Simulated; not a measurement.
# GaAsH+ (triplet): the correlation ladder, cc-pVDZ, part 2 of 2

Gaussian basis; cc-pVDZ, core rule «outside noble gas», up to 28 orbitals frozen.

**9. CCSDTQ on ROHF**

Contents of in.yaml:

```yaml
crystal:
  periodic: [false, false, false]
  atoms:
    - {symbol: Ga, position_ang: [0.000000, -0.483232, 1.643709]}
    - {symbol: As, position_ang: [0.000000, -0.521737, -0.911101]}
    - {symbol: H, position_ang: [0.000000, 1.004969, -0.732608]}
basis:
  gaussian: {orbitals: cc-pVDZ}
total_charge: 1
magnetization: {spin_polarized: false, initial_magnetization: 2}
correlation: {method: ccsdtq, electrons: outside_noble_gas}
```

Launch:

```bash
$ dft run in.yaml --threads 2 --pin off --events-out ev --progress --plain --max-ram 24576MiB --backend cuda --devices 0, --max-vram 18GiB
```

Output (excerpt; [...] marks lines left out):

```text
Functional definition: HF
  name "HF"
  cite "Fock, Z. Phys. 61, 126 (1930) doi:10.1007/BF01340294"
  parent pbe
[...]
1174 factors; integrals over basis functions are off by at most 1.6e-7 eV
[...]
mean field -113137.16309186 eV, -4157.7140565023 hartree, gradient 2.9e-6 eV, S^2 2.000000; 2 other end points of the search recorded, 0 dependent functions left out
determinant -113137.16309186 eV, -4157.7140565023 hartree, with singles and doubles -113141.19627009 eV, -4157.8622730685 hartree
determinant -113133.77254090 eV, -4157.5894560528 hartree, with singles and doubles -113137.85530249 eV, -4157.7394947738 hartree
determinant -113133.68671152 eV, -4157.5863018814 hartree, with singles and doubles -113137.76432544 eV, -4157.7361514290 hartree
28 core orbitals not correlated: weight in the atoms' cores, before any rotation towards them, 0.999 or more for the frozen orbitals, at most 0.001 for the correlated occupied ones
reference -113137.16309186 eV, -4157.7140565023 hartree; 5, 3 occupied and 26, 28 virtual orbitals, 1174 factors
second order -3.10108683 eV of doubles, -0.12293900 eV of singles
cycle   1  -3.79157151 eV  change   -5.6e-1 eV  update   7.7e-2
[...]
cycle  18  -4.17301210 eV  change    3.5e-7 eV  update   8.4e-7
Total energy: -113141.33610396 eV, -4157.8674118684 hartree
```

Wall time 17 s (1 × H100 (card shared with other runs) with 2 threads of AMD EPYC 7R13, shared host); peak host memory 0.84 GiB.

From the report: correlation -4.1730 eV; T1 0.030; largest double amplitude 0.08.

**10. CCSDTQ on UHF**

Changes to in.yaml since step 9:

```diff
@@ -9,3 +9,3 @@
 total_charge: 1
-magnetization: {spin_polarized: false, initial_magnetization: 2}
+magnetization: {spin_polarized: true, initial_magnetization: 2}
 correlation: {method: ccsdtq, electrons: outside_noble_gas}
```

Launched as before.

Output (excerpt; [...] marks lines left out):

```text
Functional definition: HF
  name "HF"
  cite "Fock, Z. Phys. 61, 126 (1930) doi:10.1007/BF01340294"
  parent pbe
[...]
1174 factors; integrals over basis functions are off by at most 1.6e-7 eV
[...]
mean field -113137.43929589 eV, -4157.7242068133 hartree, gradient 4.0e-6 eV, S^2 2.055323; 1 other end points of the search recorded, 0 dependent functions left out
determinant -113137.43929589 eV, -4157.7242068133 hartree, with singles and doubles -113141.21132714 eV, -4157.8628264049 hartree
determinant -113134.11700646 eV, -4157.6021149288 hartree, with singles and doubles -113137.73378880 eV, -4157.7350292282 hartree
28 core orbitals not correlated: weight in the atoms' cores, before any rotation towards them, 0.999 or more for the frozen orbitals, at most 0.001 for the correlated occupied ones
reference -113137.43929589 eV, -4157.7242068133 hartree; 5, 3 occupied and 26, 28 virtual orbitals, 1174 factors
second order -2.92343415 eV of doubles, -0.00000000 eV of singles
cycle   1  -3.48714235 eV  change   -5.6e-1 eV  update   7.9e-2
[...]
cycle  19  -3.90602727 eV  change   -1.2e-7 eV  update   6.1e-7
Total energy: -113141.34532316 eV, -4157.8677506678 hartree
```

Wall time 17 s (1 × H100 (card shared with other runs) with 2 threads of AMD EPYC 7R13, shared host); peak host memory 0.85 GiB.

From the report: ⟨S²⟩ of the determinant 2.055 (pure triplet: 2.00); correlation -3.9060 eV; T1 0.023; largest double amplitude 0.07.

**11. CASSCF and MRCISD+Q, 8 electrons in 9 orbitals**

Changes to in.yaml since step 10:

```diff
@@ -9,3 +9,3 @@
 total_charge: 1
-magnetization: {spin_polarized: true, initial_magnetization: 2}
-correlation: {method: ccsdtq, electrons: outside_noble_gas}
+magnetization: {spin_polarized: false, initial_magnetization: 2}
+correlation: {method: fic_mrcisd_q, electrons: outside_noble_gas, active_space: {window: {electrons: 8, orbitals: 9}, shells: [{species: As, l: s, shell: 4}, {species: As, l: p, shell: 4}, {species: Ga, l: s, shell: 4}, {species: Ga, l: p, shell: 4}, {species: H, l: s, shell: 1}]}}
```

Launch:

```bash
$ dft run in.yaml --threads 1 --pin off --events-out ev --progress --plain --max-ram 4096MiB --backend cpu
```

Output (excerpt; [...] marks lines left out):

```text
Functional definition: HF
  name "HF"
  cite "Fock, Z. Phys. 61, 126 (1930) doi:10.1007/BF01340294"
  parent pbe
[...]
1174 factors; integrals over basis functions are off by at most 1.6e-7 eV
[...]
mean field -113137.16309186 eV, -4157.7140565023 hartree, gradient 2.9e-6 eV, S^2 2.000000; 0 other end points of the search recorded, 0 dependent functions left out
reference -113137.16309186 eV, -4157.7140565023 hartree; 33, 31 occupied and 26, 28 virtual orbitals, 1174 factors
state -113138.88918749 eV, -4157.7774893468 hartree
contracted CI cycle   1: correlation 0.00000000 eV, 0.0000000000 hartree, residual 1.06e1 eV
contracted CI cycle   2: correlation -2.25655049 eV, -0.0829267009 hartree, residual 2.02e0 eV
contracted CI cycle   3: correlation -2.33014424 eV, -0.0856312212 hartree, residual 3.56e-1 eV
contracted CI cycle   4: correlation -2.33250287 eV, -0.0857178996 hartree, residual 7.63e-2 eV
contracted CI cycle   5: correlation -2.33260709 eV, -0.0857217296 hartree, residual 1.72e-2 eV
contracted CI cycle   6: correlation -2.33261228 eV, -0.0857219204 hartree, residual 3.69e-3 eV
contracted CI cycle   7: correlation -2.33261251 eV, -0.0857219288 hartree, residual 8.01e-4 eV
state -113138.88918749 eV, -4157.7774893468 hartree; corrected -113141.34977753 eV, -4157.8679143631 hartree
Total energy: -113141.34977753 eV, -4157.8679143631 hartree
Checks for a lower state left out: starts, orbital_swaps
```

It took 8.5 s on 1 thread of AMD EPYC 7R13, shared host; peak memory 0.38 GiB.

From the report: 7,840 determinants; active occupations 1.99, 1.96, 1.92, 1.00, 1.00, 0.04, 0.03, 0.03, 0.03.

**12. CASSCF and NEVPT2, 8 electrons in 9 orbitals**

Contents of in.yaml:

```yaml
crystal:
  periodic: [false, false, false]
  atoms:
    - {symbol: Ga, position_ang: [0.000000, -0.483232, 1.643709]}
    - {symbol: As, position_ang: [0.000000, -0.521737, -0.911101]}
    - {symbol: H, position_ang: [0.000000, 1.004969, -0.732608]}
basis:
  gaussian: {orbitals: cc-pVDZ}
total_charge: 1
magnetization: {spin_polarized: false, initial_magnetization: 2}
correlation: {method: sc_nevpt2, electrons: outside_noble_gas, active_space: {window: {electrons: 8, orbitals: 9}, shells: [{species: As, l: s, shell: 4}, {species: As, l: p, shell: 4}, {species: Ga, l: s, shell: 4}, {species: Ga, l: p, shell: 4}, {species: H, l: s, shell: 1}]}}
```

Launched as before.

Output:

```text
Functional definition: HF
  name "HF"
  cite "Fock, Z. Phys. 61, 126 (1930) doi:10.1007/BF01340294"
  parent pbe
  exchange = exact_x
  correlation = 0
1174 factors; integrals over basis functions are off by at most 1.6e-7 eV
mean field evaluation 1: about -113136.2618 eV, gradient 1.0e1 eV
mean field evaluation 2: about -113136.2771 eV, gradient 1.0e1 eV
mean field evaluation 4: about -113137.1441 eV, gradient 9.2e-1 eV
mean field evaluation 8: about -113137.1631 eV, gradient 2.6e-2 eV
mean field -113137.16309186 eV, -4157.7140565023 hartree, gradient 2.9e-6 eV, S^2 2.000000; 0 other end points of the search recorded, 0 dependent functions left out
reference -113137.16309186 eV, -4157.7140565023 hartree; 33, 31 occupied and 26, 28 virtual orbitals, 1174 factors
state -113138.88918749 eV, -4157.7774893468 hartree
state -113138.88918749 eV, -4157.7774893468 hartree; corrected -113140.79358183 eV, -4157.8474745479 hartree
Total energy: -113140.79358183 eV, -4157.8474745479 hartree
Checks for a lower state left out: starts, orbital_swaps
```

It took 7 s on 1 thread of AMD EPYC 7R13, shared host; peak memory 0.27 GiB.

From the report: 7,840 determinants; active occupations 1.99, 1.96, 1.92, 1.00, 1.00, 0.04, 0.03, 0.03, 0.03.

**13. Natural occupations**

Natural occupations of the CASSCF valence state about the gap (report; correlated orbitals 1 to 9): 1.988, 1.962, 1.920, 1.000, 0.996, 0.042, 0.033, 0.030, 0.029. The count of effectively unpaired electrons, Σ n²(2 − n)², is 2.05; a single determinant of this spin has 2.

**14. The ladder**

The yardstick is UCCSDTQ, where the cluster series has nearly closed. Rows without a time come out of other runs: HF, MP2 and CCSD of CCSD(T), CCSDT of CCSDT(Q), CASSCF and MRCISD of the multireference runs. The times of RCCSD(T), UCCSD(T) include forces.

Differences are taken before rounding.

```
          method  energy from the lowest RHF (kcal/mol)  from UCCSDTQ (kcal/mol)        time
             RHF                                   0.00                   +96.45            
             UHF                                  -6.37                   +90.08            
            RMP2                                 -74.35                   +22.10            
            UMP2                                 -73.79                   +22.66            
           RCCSD                                 -93.00                    +3.44            
           UCCSD                                 -93.35                    +3.09            
        RCCSD(T)                                 -95.53                    +0.92         6 s
        UCCSD(T)                                 -95.73                    +0.71       6.5 s
         BCCD(T)                                 -95.53                    +0.92       4.6 s
          RCCSDT                                 -96.09                    +0.36            
          UCCSDT                                 -96.31                    +0.14            
       RCCSDT(Q)                                 -96.22                    +0.23        13 s
       UCCSDT(Q)                                 -96.44                    +0.01        11 s
         RCCSDTQ                                 -96.23                    +0.21  17 s (GPU)
         UCCSDTQ                                 -96.45                        0  17 s (GPU)
  CASSCF valence                                 -39.81                   +56.64            
  NEVPT2 valence                                 -83.72                   +12.72         7 s
  MRCISD valence                                 -93.60                    +2.85            
MRCISD+Q valence                                 -96.55                    -0.10       8.5 s
```

Some runs used a GPU and others CPU threads alone; cost is compared among the CPU runs only.

Among the levels timed on like hardware, those that no quicker one beats, quickest first: BCCD(T) (4.6 s, +0.92 kcal/mol); RCCSD(T) (6 s, +0.92 kcal/mol); UCCSD(T) (6.5 s, +0.71 kcal/mol); MRCISD+Q valence (8.5 s, -0.10 kcal/mol); UCCSDT(Q) (11 s, +0.01 kcal/mol).

Not comparable, so not listed: CISD (they don't share determinant, frozen orbitals or solution with the rows shown, or repeat one).

**15. Summary of results**

What follows sums up all 2 parts.

| quantity | value |
| --- | --- |
| UCCSDTQ below the RHF energy | -4.1823 eV |
| RMP2 from UCCSDTQ | +22.10 kcal/mol |
| UMP2 from UCCSDTQ | +22.66 kcal/mol |
| RCCSD from UCCSDTQ | +3.44 kcal/mol |
| RCCSD(T) from UCCSDTQ | +0.92 kcal/mol |
| UCCSD(T) from UCCSDTQ | +0.71 kcal/mol |
| RCCSDT(Q) from UCCSDTQ | +0.23 kcal/mol |
| UCCSDT(Q) from UCCSDTQ | +0.01 kcal/mol |
| NEVPT2 valence from UCCSDTQ | +12.72 kcal/mol |
| MRCISD+Q valence from UCCSDTQ | -0.10 kcal/mol |
| levels within 1 kcal/mol (43 meV) | RCCSD(T), UCCSD(T), BCCD(T), RCCSDT, UCCSDT, RCCSDT(Q), UCCSDT(Q), RCCSDTQ, MRCISD+Q valence |
| T1 diagnostic | 0.029 |
| effectively unpaired electrons | 2.05 |

RCCSD(T) lands +0.92 kcal/mol from the yardstick (1.0 % of the correlation energy). One determinant dominates. Of the multireference levels listed MRCISD+Q valence comes nearest in total energy (-0.10 kcal/mol), which doesn't show that its space is the better one. These misses are within one basis, not against nature; the frozen cores of restricted and unrestricted runs differ, which can shift their rows.

For cost: UCCSDT(Q) gets within 0.01 kcal/mol in 11 s; the quickest level in the cost chart, BCCD(T), takes 4.6 s and misses by 0.92 kcal/mol.
